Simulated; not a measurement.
# CaCo2As2: further runs on the relaxed cell, part 2 of 3

This session takes CaCo2As2 and sets out to compare with the cell as listed and fit an equation of state.

DFT r2SCAN, scalar-relativistic, plane waves, PAW.

## Step 4: Volume × 0.97

Input file input.yaml:

```yaml
crystal:
  lattice:
    - [-1.9822486836, 1.9822486836, 4.9979902199]
    - [1.9822486836, -1.9822486836, 4.9979902199]
    - [1.9822486836, 1.9822486836, -4.9979902199]
  atoms:
    - { symbol: Ca, position: [0.0, 0.0, 0.0] }
    - { symbol: Co, position: [0.75, 0.25, 0.5], spin: 0.93 }
    - { symbol: Co, position: [0.25, 0.75, 0.5], spin: 0.93 }
    - { symbol: As, position: [0.3637721415, 0.3637721415, 0.0] }
    - { symbol: As, position: [0.6362278585, 0.6362278585, 0.0] }
basis:
  ecutwfc: 500
kpoints:
  mp_grid: { grid: [12, 12, 12] }
hamiltonian:
  xc: r2scan
scf:
  occupations: { method: gaussian, width: 0.1 }
output:
  forces: true
  stress: true
  eigenvalues: true
  populations: true
  write_density: true
  write_potential: true
  elf: true
  volumetric_format: npy
magnetization:
  spin_polarized: true
relax:
  adjacent_minimum: "off"
  f_tol: 0.01
  max_steps: 30
  cell: { stress_tol: 0.1, fix: [volume] }
```

Launch:

```sh
$ dft run input.yaml --threads 2 --pin off --max-ram 5120MiB --backend cpu --events-out ev --progress --plain --runs-dir out
```

Output:

```text
Warning: RAYON_NUM_THREADS=2 ignored (pool sized by the plan → 2); use --threads N
Engine: dft, x86_64-unknown-linux-gnu
Pseudopotentials: kind: paw
Pseudopotential: Ca, paw, valence charge 10, recommended cutoff 500 eV (meta_gga), Ca.paw
Pseudopotential: Co, paw, valence charge 17, recommended cutoff 500 eV (meta_gga), Co.paw
Pseudopotential: As, paw, valence charge 15, recommended cutoff 500 eV (meta_gga), As.paw
Functional definition: r2SCAN
  parameter k0 = 0.174
  parameter k1 = 0.065
  parameter a1 = 4.9479
  exchange = r2scan_x(k0 = k0, k1 = k1, a1 = a1)
  correlation = r2scan_c
Crystal: 5 atoms, lattice volume = 78.555 Å³
Basis set: ecut = 500 eV, 1987 PW (Γ), exchange–correlation on 180×180×180 points (64 copies of the dense FFT grid, shifted against one another)
Bands: 46, of which v1, the nominal top of the filled ones, is band 37 counted from 1 (36 counted from 0)
Symmetry: 16 space group operations
Space group: I4/mmm (ITA 139), of the structure as read, at distance tolerance 4.3e-5 Å
Magnetic group: BNS 139.531 (UNI 1191), of the structure as read, at distance tolerance 4.3e-5 Å
k-points: 163 of 1728
Non-local potential: Ca, projectors of the file, l = 0: 3, l = 1: 2, l = 2: 2
Non-local potential: Co, projectors of the file, l = 0: 3, l = 1: 2, l = 2: 3, l = 3: 1
Non-local potential: As, projectors of the file, l = 0: 2, l = 1: 2, l = 2: 3, l = 3: 1
PAW form: soft (Blöchl's): semilocal exchange-correlation on the pseudo side does not see the compensation charge
PAW frozen core: Ca, regenerated for the run's functional (the file was generated under x = pbe(κ = 0.804, μ = 0.2195149727645171), c = pbe(β = 0.06672455060314922))
PAW frozen core: Co, regenerated for the run's functional (the file was generated under x = pbe(κ = 0.804, μ = 0.2195149727645171), c = pbe(β = 0.06672455060314922))
PAW frozen core: As, regenerated for the run's functional (the file was generated under x = pbe(κ = 0.804, μ = 0.2195149727645171), c = pbe(β = 0.06672455060314922))
PAW one-centre angular grid: Ca, 302 points (default); XC on 160 Gauss nodes
PAW one-centre angular grid: Co, 590 points (default); XC on 160 Gauss nodes
PAW one-centre angular grid: As, 590 points (default); XC on 160 Gauss nodes
Initial density: superposition of atomic densities (chi_scale 0.1, normalization cell, long waves kept (reshape's long-wave potential 0.00 eV rms))
Starting moments: Σ|m| = 1.86 μB on 2 of 5 sites
Initial wavefunctions: pseudopotential atomic-orbital guess
Functional: x = r2scan, c = r2scan; τ floored in thin density (d = 2e-4 eV/Å³)
SCF iter   1: F=—  HF=-21815.371718 eV  |F-HF|=—  |Δ(HF+E_count)|=         —  Δρ=6.38e-2 (↑4.37e-2 ↓6.38e-2)  dr2=7.32e0  dr2_τ=5.08e-2  dr2_m=1.19e-1  M=1.772 μB ∫|m|=2.059 μB  β_m=1.00  ethr=3.10e-3  ⟨swp⟩=7.8  Hψ=62123  notcnv=0  defer=33
Mixer restart at iter 1: flushing history
preconditioner: auto → Kerker (q_TF=auto, 2.701 Å⁻¹)  [metal: Δε(μ)=0.008 eV  Ē_g=10.471 eV  σ=0.100 eV  W_gap=0.05  n_scr=32 (ndim 8)  ℏωp=25.1 eV  f_vac=0.000  D(μ)=3.98/eV (n_scr^D=32)]
spin=Collinear: Kerker preconditioning applied to the charge; magnetization (m = ρ↑ − ρ↓) channel mixes plain (no charge-response kernel on spin).
SCF iter   2: F=—  HF=-21813.406607 eV  |F-HF|=—  |Δ(HF+E_count)|=    1.97e0  Δρ=1.57e-2 (↑1.57e-2 ↓1.55e-2)  dr2=7.91e-1  dr2_τ=2.71e-2  dr2_m=1.46e-2  M=1.807 μB ∫|m|=2.116 μB  β_m=1.00  ethr=3.10e-3  ⟨swp⟩=2.6  Hψ=23741  notcnv=0  defer=996  κ⁻¹=1.0e0(r=1)
SCF iter   3: F=—  HF=-21814.617436 eV  |F-HF|=—  |Δ(HF+E_count)|=    1.21e0  Δρ=1.52e-2 (↑1.38e-2 ↓1.52e-2)  dr2=6.72e-1  dr2_τ=3.70e-3  dr2_m=1.19e-3  M=1.791 μB ∫|m|=2.094 μB  β_m=1.00  ethr=1.07e-3  ⟨swp⟩=2.1  Hψ=19332  notcnv=0  defer=1015  κ⁻¹=1.4e-2(r=2)
SCF iter   4: F=—  HF=-21816.082682 eV  |F-HF|=—  |Δ(HF+E_count)|=    1.47e0  Δρ=1.17e-2 (↑1.07e-2 ↓1.17e-2)  dr2=5.34e-1  dr2_τ=9.57e-4  dr2_m=4.16e-4  M=1.746 μB ∫|m|=2.048 μB  β_m=1.00  ethr=9.08e-4  ⟨swp⟩=2.4  Hψ=21217  notcnv=0  defer=1010  κ⁻¹=5.3e-3(r=3)
SCF iter   5: F=—  HF=-21816.860671 eV  |F-HF|=—  |Δ(HF+E_count)|=   7.78e-1  Δρ=7.12e-3 (↑6.74e-3 ↓7.12e-3)  dr2=3.29e-1  dr2_τ=1.09e-3  dr2_m=1.51e-4  M=1.684 μB ∫|m|=1.991 μB  β_m=1.00  ethr=7.22e-4  ⟨swp⟩=2.5  Hψ=22657  notcnv=0  defer=1051  κ⁻¹=4.5e-4(r=4)
SCF iter   6: F=—  HF=-21816.881675 eV  |F-HF|=—  |Δ(HF+E_count)|=   2.10e-2  Δρ=7.90e-3 (↑7.90e-3 ↓6.93e-3)  dr2=1.08e-1  dr2_τ=3.32e-4  dr2_m=2.82e-4  M=1.565 μB ∫|m|=1.868 μB  β_m=1.00  ethr=4.45e-4  ⟨swp⟩=3.0  Hψ=23257  notcnv=0  defer=1055  κ⁻¹=2.6e-5(r=5)
SCF iter   7: F=—  HF=-21816.929997 eV  |F-HF|=—  |Δ(HF+E_count)|=         —  Δρ=5.81e-3 (↑5.81e-3 ↓4.76e-3)  dr2=6.12e-2  dr2_τ=2.22e-4  dr2_m=2.41e-4  M=1.582 μB ∫|m|=1.883 μB  β_m=1.00  ethr=1.46e-4  ⟨swp⟩=2.1  Hψ=19412  notcnv=0  defer=1017
Mixer restart at iter 7: flushing history
SCF iter   8: F=—  HF=-21816.923649 eV  |F-HF|=—  |Δ(HF+E_count)|=   6.35e-3  Δρ=4.04e-3 (↑4.04e-3 ↓3.94e-3)  dr2=3.80e-2  dr2_τ=4.57e-4  dr2_m=2.58e-6  M=1.581 μB ∫|m|=1.881 μB  β_m=1.00  ethr=8.28e-5  ⟨swp⟩=1.0  Hψ=14996  notcnv=0  defer=1024  κ⁻¹=1.0e0(r=1)
SCF iter   9: F=—  HF=-21816.904800 eV  |F-HF|=—  |Δ(HF+E_count)|=   1.88e-2  Δρ=1.60e-3 (↑1.59e-3 ↓1.60e-3)  dr2=2.30e-3  dr2_τ=4.12e-5  dr2_m=3.62e-6  M=1.575 μB ∫|m|=1.872 μB  β_m=1.00  ethr=5.13e-5  ⟨swp⟩=2.0  Hψ=28769  notcnv=0  defer=1024  κ⁻¹=1.0e-2(r=2)
SCF iter  10: F=—  HF=-21816.908079 eV  |F-HF|=—  |Δ(HF+E_count)|=   3.28e-3  Δρ=9.67e-4 (↑8.05e-4 ↓9.67e-4)  dr2=8.93e-4  dr2_τ=2.78e-5  dr2_m=1.09e-5  M=1.573 μB ∫|m|=1.870 μB  β_m=1.00  ethr=3.11e-6  ⟨swp⟩=2.0  Hψ=27053  notcnv=0  defer=1024  κ⁻¹=1.4e-3(r=3)
SCF iter  11: F=—  HF=-21816.909781 eV  |F-HF|=—  |Δ(HF+E_count)|=   1.70e-3  Δρ=4.46e-4 (↑3.51e-4 ↓4.46e-4)  dr2=5.83e-4  dr2_τ=3.14e-6  dr2_m=3.62e-6  M=1.569 μB ∫|m|=1.865 μB  β_m=1.00  ethr=1.21e-6  ⟨swp⟩=2.0  Hψ=27440  notcnv=0  defer=1024  κ⁻¹=4.1e-5(r=4)
SCF iter  12: F=—  HF=-21816.910109 eV  |F-HF|=—  |Δ(HF+E_count)|=   3.28e-4  Δρ=1.99e-4 (↑1.85e-4 ↓1.99e-4)  dr2=1.56e-4  dr2_τ=2.81e-6  dr2_m=1.16e-6  M=1.567 μB ∫|m|=1.861 μB  β_m=1.00  ethr=7.88e-7  ⟨swp⟩=2.0  Hψ=23112  notcnv=0  defer=1024  κ⁻¹=1.9e-5(r=5)
SCF iter  13: F=—  HF=-21816.910073 eV  |F-HF|=—  |Δ(HF+E_count)|=   3.64e-5  Δρ=9.93e-5 (↑7.92e-5 ↓9.93e-5)  dr2=3.01e-5  dr2_τ=2.38e-7  dr2_m=8.58e-7  M=1.565 μB ∫|m|=1.858 μB  β_m=1.00  ethr=2.11e-7  ⟨swp⟩=2.0  Hψ=19260  notcnv=0  defer=1024  κ⁻¹=1.8e-5(r=6)
SCF iter  14: F=—  HF=-21816.910071 eV  |F-HF|=—  |Δ(HF+E_count)|=   1.40e-6  Δρ=7.23e-5 (↑5.17e-5 ↓7.23e-5)  dr2=1.29e-5  dr2_τ=5.31e-8  dr2_m=1.55e-7  M=1.565 μB ∫|m|=1.859 μB  β_m=1.00  ethr=4.07e-8  ⟨swp⟩=2.0  Hψ=20270  notcnv=0  defer=1024  κ⁻¹=1.8e-5(r=7)
SCF iter  15: F=—  HF=-21816.910084 eV  |F-HF|=—  |Δ(HF+E_count)|=   1.25e-5  Δρ=2.33e-5 (↑2.33e-5 ↓2.13e-5)  dr2=1.10e-6  dr2_τ=2.06e-8  dr2_m=2.69e-8  M=1.565 μB ∫|m|=1.860 μB  β_m=1.00  ethr=1.74e-8  ⟨swp⟩=2.0  Hψ=21468  notcnv=0  defer=1024  κ⁻¹=1.1e-6(r=8)
SCF iter  16: F=—  HF=-21816.910085 eV  |F-HF|=—  |Δ(HF+E_count)|=   9.39e-7  Δρ=3.46e-5 (↑2.04e-5 ↓3.46e-5)  dr2=1.87e-6  dr2_τ=9.13e-9  dr2_m=5.05e-8  M=1.566 μB ∫|m|=1.860 μB  β_m=1.00  ethr=1.48e-9  ⟨swp⟩=2.0  Hψ=24466  notcnv=0  defer=1024  κ⁻¹=3.9e-7(r=8)
SCF iter  17: F=—  HF=-21816.910085 eV  |F-HF|=—  |Δ(HF+E_count)|=   3.97e-7  Δρ=9.12e-6 (↑9.12e-6 ↓8.82e-6)  dr2=2.12e-7  dr2_τ=1.48e-9  dr2_m=2.34e-9  M=1.566 μB ∫|m|=1.860 μB  β_m=1.00  ethr=1.48e-9  ⟨swp⟩=2.0  Hψ=23502  notcnv=0  defer=1024  κ⁻¹=4.4e-5(r=8)
SCF iter  18: F=—  HF=-21816.910085 eV  |F-HF|=—  |Δ(HF+E_count)|=   2.60e-8  Δρ=5.07e-6 (↑3.53e-6 ↓5.07e-6)  dr2=5.05e-8  dr2_τ=7.58e-10  dr2_m=1.93e-9  M=1.566 μB ∫|m|=1.860 μB  β_m=1.00  ethr=2.86e-10  ⟨swp⟩=2.0  Hψ=19710  notcnv=0  defer=1024  κ⁻¹=1.1e-5(r=8)
SCF iter  19: F=-21816.910085 eV  HF=-21816.910085 eV  |F-HF|=2.68e-9  |Δ(HF+E_count)|=   6.05e-8  Δρ=1.64e-6 (↑1.36e-6 ↓1.64e-6)  dr2=6.26e-9  dr2_τ=1.40e-10  dr2_m=4.12e-10  M=1.566 μB ∫|m|=1.860 μB  ethr=6.82e-11  ⟨swp⟩=11.5  Hψ=103294  notcnv=0
SCF 1 converged in 19 iterations: F = -21816.910085 eV  dr2 = 6.26e-9
relax step   1: F+E_penalty+E_count = -21816.91008522 eV  Δ(F+E_penalty+E_count) = +0.000e0 eV  max|allowed force component| = 2.813e-1 eV/Å  Δτ_max = 0.0000 Å  P = +3.833 GPa  Ω = 78.555 Å³  fix = [volume]  reactions: volume +3.833 GPa  (19 SCF iters, dr2 threshold 1.00e-7 eV, accepted)
[... 17 lines left out ...]
relax step   2: F+E_penalty+E_count = -21816.91516739 eV  Δ(F+E_penalty+E_count) = -5.082e-3 eV  max|allowed force component| = 9.734e-2 eV/Å  Δτ_max = 0.0121 Å  P = +3.331 GPa  Ω = 78.555 Å³  fix = [volume]  reactions: volume +3.331 GPa  (10 SCF iters, dr2 threshold 5.00e-7 eV, accepted)
[... 13 lines left out ...]
relax step   3: F+E_penalty+E_count = -21816.91602557 eV  Δ(F+E_penalty+E_count) = -8.582e-4 eV  max|allowed force component| = 2.358e-3 eV/Å  Δτ_max = 0.0065 Å  P = +3.047 GPa  Ω = 78.555 Å³  energy of the carried Pulay correction = -5.694e-18 eV  fix = [volume]  reactions: volume +3.047 GPa  (9 SCF iters, dr2 threshold 5.00e-7 eV, accepted)
[... 18 lines left out ...]
relax step   4: F+E_penalty+E_count = -21816.91602231 eV  Δ(F+E_penalty+E_count) = +3.256e-6 eV  max|allowed force component| = 2.382e-3 eV/Å  Δτ_max = 0.0000 Å  P = +3.049 GPa  Ω = 78.555 Å³  fix = [volume]  reactions: volume +3.049 GPa  stress off target by 2.30e-2 GPa on what of the cell is left free  SCF on the basis re-selected at this cell (its energy is not comparable with the rows above)  (13 SCF iters)
basis re-selected at this cell: Δ(F+E_penalty+E_count) = +3.256e-6 eV, ΔP = +0.002 GPa vs the last step (what re-selecting the basis moved, of the pressure what is left beyond the Pulay correction that the steps carried, after the strain that the cell walked since its last selection, with what the two solves' SCF thresholds leave and, on support functions, any second-order correction that the steps lacked; it is no measure of the basis error at this ecutwfc). This SCF's stress stands 2.30e-2 GPa from its target on what of the cell is left free (relax.cell.stress_tol is 1.00e-1 GPa) and its largest allowed force component is 2.38e-3 eV/Å (relax.f_tol is 1.00e-2 eV/Å): within both
SCF converged after 13 iterations
Stability not checked: this state was not tested for a lower state beside it, because the mixer in use, unlike msr1, does not test its closes by its own steps (another_mixer; see scf.mixing.algorithm and scf.lower_state_search)
Magnetization: 1.5914 μB (37.7957 up, 36.2043 down)
Absolute magnetization: 1.9032 μB (∫|ρ↑−ρ↓|, with the PAW one-centre terms)
Spin contamination: 0.0692 ħ² per cell (⟨S²⟩ above its minimum at these occupations)
Per-site moments (μB) at R_I (Å): [(0.003047878899217196, 1.28344297687258), (0.8282593718621134, 0.9470238095656338), (0.8282593718621133, 0.9470238095656338), (0.003814086190115783, 0.9470238095656338), (0.00381408619011599, 0.947023809565634)]
Free energy (F): -21816.916022 eV
Harris-Foulkes:  -21816.916022 eV  (|F-HF|=1.06e-10)
Internal energy: -21816.905619 eV  (E = F + TS)
E sigma→0 (E₀):  -21816.910821 eV
Entropy (-TS):   -0.010403 eV (-2.081 meV/atom)
Fermi energy:    14.325668 eV
--- Per-component energies (eV) ---
  E_band       = -1135.603940
  E_kinetic    = 1404.305696
  E_local      = -11488.001056  (includes V_loc(G=0)·N_el)
  E_nonlocal   = -349.068353
  E_hartree    = 5366.024771
  E_xc         = -603.420252
  E_vxc        = -827.314102  (∫ρ·V_xc dr)
  E_paw        = -7619.059860  (= ΣΔE_a)
  E_vpaw       = -657.859345  (= ΣTr[D̂ρ^β])
  E_aug_tail   = 0.000057  (compensation charges beyond the density's cutoff)
  E_vtau       = 50.284943  (kinetic-family band-sum trace: ∫τ·v_τ [+ j·A + Jᵃ·Aᵃ] dr)
  E_ewald      = -8523.960727
  E_core_change = -3.725893  (= ΣΔE_core)
  E_smearing   = -0.010403  (= −TS)
  E_closure    = -0.000000  (closes the sum)
  Σ components = -21816.916022   (vs F -21816.916022, Δ=0.00e0)
--- Forces (eV/Å), atoms counted from 1 ---
  atom   1  Ca     0.00000000     0.00000000    -0.00000000
  atom   2  Co     0.00000000     0.00000000     0.00000000
  atom   3  Co    -0.00000000     0.00000000    -0.00000000
  atom   4  As     0.00000000    -0.00000000    -0.00238190
  atom   5  As    -0.00000000    -0.00000000     0.00238190
  max |Σ_I F_I| component: 2.60e-18 eV/Å
--- Stress (GPa, compression-positive) ---
        3.060589      -0.000000       0.000000
       -0.000000       3.060589      -0.000000
        0.000000      -0.000000       3.026090
  P = ⅓ Tr σ = 3.0491 GPa (30.491 kbar)
--- Band table (eV; the first three rows and the last of 326) ---
  k-point 0 ↑: bands = ["-84.5631", "-84.5556", "-46.5887", "-46.5887", "-46.5429", "-46.5429", "-46.1737", "-46.1637", "-28.2705", "-22.4854", "-22.4540", "-22.4540", "-22.4369", "-22.4369", "-22.4283", "-22.3846", "-22.3841", "-22.3694", "-22.3643", "-8.4527", "-8.4527", "-8.4163", "-0.0017", "3.2118", "7.4069", "9.9204", "9.9204", "10.5787", "10.5990", "10.8292", "10.8292", "12.4985", "12.6416", "12.9522", "13.0122", "13.1631", "13.1631", "15.1442", "15.5813", "15.5813", "17.8150", "18.2464", "18.4504", "18.6153", "19.3092", "19.9361"]
[... 3 lines left out ...]
--- Relaxed structure (3 steps of the walk, 3 accepted, 1 SCFs on fresh bases) ---
  F+E_penalty+E_count = -21816.91602231 eV   max|allowed force component| = 2.382e-3 eV/Å   (the final SCF, on the basis selected at the relaxed cell)
  cell:  # Å, volume = 78.5546 Å³
    - [-1.9864407281314893, 1.9864407281314893, 4.976917665683013]
    - [1.9864407281314893, -1.9864407281314893, 4.976917665683013]
    - [1.9864407281314893, 1.9864407281314893, -4.976917665683013]
  atoms:
    - { symbol: Ca, position: [1.7354210389106324e-20, 1.7354210389106312e-20, -1.6850987340449417e-35] }
    - { symbol: Co, position: [0.75, 0.25000000000000006, 0.5] }
    - { symbol: Co, position: [0.25000000000000006, 0.75, 0.5] }
    - { symbol: As, position: [0.3656346971843517, 0.3656346971843517, -1.8932343369771678e-35] }
    - { symbol: As, position: [0.6343653028156482, 0.6343653028156482, -1.807501316673185e-35] }
--- Löwdin populations: 5 sites ---
  site symbol       q [e]    m [muB]
     0     Ca      8.4118    -0.0118
     1     Co     16.6679     0.8013
     2     Co     16.6679     0.8013
     3     As     15.6521     0.0414
     4     As     15.6521     0.0414
  spilling = 0.012814 (of n_electrons = 74.000000)
```

It took 7.5 min on 2 threads of Oxide Virtual Turin-like (Zen 5), shared host; peak memory 1.7 GiB.

Relaxation path:

| step | E - E(step 1) (eV/cell) | largest force component (eV/Å) | pressure (GPa) | volume (Å³) |
| --- | --- | --- | --- | --- |
| 1 | 0.0000 | 0.2813 | 3.83 | 78.55 |
| 2 | -0.0051 | 0.0973 | 3.33 | 78.55 |
| 3 | -0.0059 | 0.0024 | 3.05 | 78.55 |
| 4 | -0.0059 | 0.0024 | 3.05 | 78.55 |

Step 1 is the start. Step 4 repeats the geometry before it on a plane-wave basis chosen anew for that cell, so its energy need not be comparable with the rows above.

Lengths and angles in the start's conventional setting:

|  | before | after | change |
| --- | --- | --- | --- |
| a (Å) | 3.964 | 3.973 | +0.2 % |
| b (Å) | 3.964 | 3.973 | +0.2 % |
| c (Å) | 9.996 | 9.954 | -0.4 % |
| volume (Å³/atom) | 15.71 | 15.71 | 0.0 % |
| shortest distance (Å) | 2.285 | 2.296 | +0.5 % |
| space group (0.01 Å) | I4/mmm | I4/mmm | same |

The run keeps the 16 symmetry operations of the start, so it could not have lowered the symmetry.

Site by site:

| atom | moment in the atom's sphere (μB) | Löwdin electrons |
| --- | --- | --- |
| Ca1 | 0.00 | 8.41 |
| Co2 | 0.83 | 16.67 |
| Co3 | 0.83 | 16.67 |
| As4 | 0.00 | 15.65 |
| As5 | 0.00 | 15.65 |

The Löwdin counts miss 0.95 of the 74 electrons, which the atomic orbitals do not span, so they are no charges.

The maps below are laid out on this run's own conventional cell (a, b, c = 3.973, 3.973, 9.954 Å).

Density in a lattice plane of the grid's cell (edges 3.97 and 9.95 Å, at 0.000 of the third edge), which holds Ca and Co and As.

Values in e/Å³, 12 rows by 6 columns:
```
 0.98  0.28  0.10  0.11  0.10  0.29
 0.08  0.11  0.34  1.07  0.34  0.11
 0.32  0.32  2.82 50.88  2.82  0.32
16.99  1.59  0.50  1.07  0.50  1.59
 6.36  0.88  0.20  0.11  0.20  0.88
 0.37  0.23  0.09  0.05  0.09  0.23
 6.36  0.88  0.20  0.11  0.20  0.88
16.99  1.59  0.50  1.07  0.50  1.59
 0.32  0.32  2.82 50.88  2.82  0.32
 0.08  0.11  0.34  1.07  0.34  0.11
 0.98  0.29  0.10  0.11  0.10  0.28
 6.82  2.23  0.09  0.05  0.09  2.23
```
Columns run along the first of these edges and rows up along the second, over one cell in 6 and 12 even steps from the bottom left corner. Atoms in the plane (fractional): Ca at (0.00, 0.00), Co at (0.50, 0.75), Co at (0.50, 0.25), As at (0.00, 0.37), As at (0.00, 0.63).

ELF in the same plane.

Ten even steps from ' ' (0.04) to '@' (0.98):
```
%%%%++    ..    ++%%
--..  ..::::::..  ..
    ..............  
..::....--**--....::
====::..%%@@##..::==
==++++..--**--..++++
..::**++......++**::
..--****--::--****--
++++++==::..::==++++
++++--..      ..--++
++++++==::..::==++++
..--****--::--****--
..::**++......++**::
==++++..--**--..++++
====::..##@@%%..::==
..::....--**--....::
    ..............  
--..  ..::::::..  ..
%%%%++    ..    ++%%
##%%##          ##%%
```
Columns run along the first of these edges and rows up along the second, over one cell in 10 and 20 even steps from the bottom left corner. Atoms in the plane (fractional): Ca at (0.00, 0.00), Co at (0.50, 0.75), Co at (0.50, 0.25), As at (0.00, 0.37), As at (0.00, 0.63).

Both are smooth fields of the valence electrons: close to the nuclei they are not physical.

Spin density (up less down) in a lattice plane of the grid's cell (edges 3.97 and 9.95 Å, at 0.000 of the third edge), which holds Ca and Co and As.

Ten even steps from ' ' (-0.01 e/Å³) to '@' (3.16 e/Å³):
```
                    
                    
                    
                    
        ..@@..      
                    
                    
                    
                    
                    
                    
                    
                    
                    
        ..@@..      
                    
                    
                    
                    
                    
```
Columns run along the first of these edges and rows up along the second, over one cell in 10 and 20 even steps from the bottom left corner. Atoms in the plane (fractional): Ca at (0.00, 0.00), Co at (0.50, 0.75), Co at (0.50, 0.25), As at (0.00, 0.37), As at (0.00, 0.63).

Outside the cores ELF peaks at 0.66 beside As, off the lines to its neighbours, 1.1 Å from As; 0.60 on the As–As line, 0.9 Å from As.

(Part 2 of 3 ends here.)
